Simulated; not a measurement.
Debugging the Heisenberg exchange couplings of MnS, space group F-43m (the DFT code, driven from Python).

Run as a notebook:

```python
import dft as az
import numpy as np
```

```python
XC = "PBEsol"
CUTOFF = 510
FILLING = "fd"
```

```python
xtal = (
    az.Lattice.from_parameters(3.959798, 3.959798, 3.959798, alpha=60.0, beta=60.0, gamma=60.0)
    .atom("Mn", (0.0, 0.0, 0.0))
    .atom("S", (0.25, 0.25, 0.25))
    .moments(Mn=4)
)
```

```python
xtal.resolved().tree()["lattice"]
```

    ((3.959798, 0.0, 0.0), (1.9798990000000005, 3.4292856618548124, 0.0),
     (1.9798990000000005, 1.143095220618271, 3.2331615281644477))

```python
calculation = (
    xtal.calculation()
    .functional(XC)
    .basis(CUTOFF)
    .kpoints(7)
    .occupations(FILLING)
    .spin("collinear")
    .eigenstates(nscf_kmesh=(6, 6, 6))
    .exchange_couplings(magnetic=["Mn"])
)
couplings = calculation.run(threads=1, backend="cpu").exchange_couplings().to_plain()
for atom in couplings["atoms"]:
    print(atom["site"]["symbol"], atom["role"], "moment", round(atom["moment_mub"], 3), "muB")
shells = {}
for pair in couplings["pairs"]:
    key = (pair["site"], pair["partner"], round(float(np.linalg.norm(pair["displacement_ang"])), 2))
    shells.setdefault(key, []).append(1000 * pair["coupling_ev"])
print("site partner distance (A)  count  mean J (meV)")
for (i, j, d), values in sorted(shells.items(), key=lambda item: item[0][2])[:6]:
    print(f"{i:4d} {j:7d} {d:12.2f} {len(values):6d} {np.mean(values):13.3f}")
print("mean-field order:", couplings["mean_field_order"])
```

    Traceback (most recent call last):
      File "<cell 5>", line 6, in <module>
        .occupations(FILLING)
         ~~~~~~~~~~~^^^^^^^^^
      ...
    dft.errors.InputError: .occupations('fd'): not one of fermi_dirac, gaussian, methfessel_paxton, cold, fixed, tetrahedron, tetrahedron_uncorrected, explicit  [scf.occupations.method]

What is wrong, and how is it mended?

The fault: the smearing's name isn't one that the program knows. The change:

```diff
--- before
+++ after
@@
 CUTOFF = 510
-FILLING = "fd"
+FILLING = "cold"
+SMEARING_WIDTH = 0.15
 
@@
     .kpoints(7)
-    .occupations(FILLING)
+    .occupations(FILLING, width=SMEARING_WIDTH)
     .spin("collinear")
```

The cells in order, each with its output:

(earlier cells as before)

In [2]:
```python
XC = "PBEsol"
CUTOFF = 510
FILLING = "cold"
SMEARING_WIDTH = 0.15
```

In [3]:
```python
xtal = (
    az.Lattice.from_parameters(3.959798, 3.959798, 3.959798, alpha=60.0, beta=60.0, gamma=60.0)
    .atom("Mn", (0.0, 0.0, 0.0))
    .atom("S", (0.25, 0.25, 0.25))
    .moments(Mn=4)
)
```

In [4]:
```python
xtal.resolved().tree()["lattice"]
```
Out [4]:
```text
((3.959798, 0.0, 0.0), (1.9798990000000005, 3.4292856618548124, 0.0),
 (1.9798990000000005, 1.143095220618271, 3.2331615281644477))
```

In [5]:
```python
calculation = (
    xtal.calculation()
    .functional(XC)
    .basis(CUTOFF)
    .kpoints(7)
    .occupations(FILLING, width=SMEARING_WIDTH)
    .spin("collinear")
    .eigenstates(nscf_kmesh=(6, 6, 6))
    .exchange_couplings(magnetic=["Mn"])
)
couplings = calculation.run(threads=1, backend="cpu").exchange_couplings().to_plain()
for atom in couplings["atoms"]:
    print(atom["site"]["symbol"], atom["role"], "moment", round(atom["moment_mub"], 3), "muB")
shells = {}
for pair in couplings["pairs"]:
    key = (pair["site"], pair["partner"], round(float(np.linalg.norm(pair["displacement_ang"])), 2))
    shells.setdefault(key, []).append(1000 * pair["coupling_ev"])
print("site partner distance (A)  count  mean J (meV)")
for (i, j, d), values in sorted(shells.items(), key=lambda item: item[0][2])[:6]:
    print(f"{i:4d} {j:7d} {d:12.2f} {len(values):6d} {np.mean(values):13.3f}")
print("mean-field order:", couplings["mean_field_order"])
```
```text
Mn magnetic moment 4.802 muB
S relaxed moment 0.037 muB
site partner distance (A)  count  mean J (meV)
   0       0         3.96     12       -28.540
   0       0         5.60      6         6.032
   0       0         6.86     24         1.382
   0       0         7.92     12         0.237
   0       0         8.85     24        -0.072
   0       0         9.70      8        -1.610
mean-field order: {'temperature_k': 1073.8597454091116, 'q_frac': [0.16666666666666666, -0.5, -0.33333333333333337]}
```

Reading the output:
- Total energies depend on the potentials; only differences at equal settings carry meaning. A total without «per atom» is that of the cell as typed.
- Other magnetic orders than the one started from may lie lower.
- For a metal this k-point mesh is coarse: on a finer one energies can move by several to tens of meV an atom and pressures by half a GPa or more, differences at one mesh by less.
- With one magnetic atom the cell can hold only ferromagnetic order.
- Without a Hubbard U or exact exchange, semilocal functionals often make such 3d compounds metallic or too weakly gapped.
- The starting cell is as deposited in a crystallographic database; the results hold for this polymorph, which needn't be the stable one.
- The couplings are those of E = -sum over i != j of J_ij e_i.e_j for unit vectors, so J > 0 favours parallel moments. Couplings oscillate with the k-mesh and hold for small turns from this magnetic state; mean-field temperatures overestimate ordering, and where the couplings favour a wavevector other than zero the state started from isn't the stable order.
- Timing: 47 s on 1 thread of Arm Neoverse V1, with other jobs on the host, peak memory 1.2 GiB.

(Lines on the test bed's own set-up are left out of the output.)
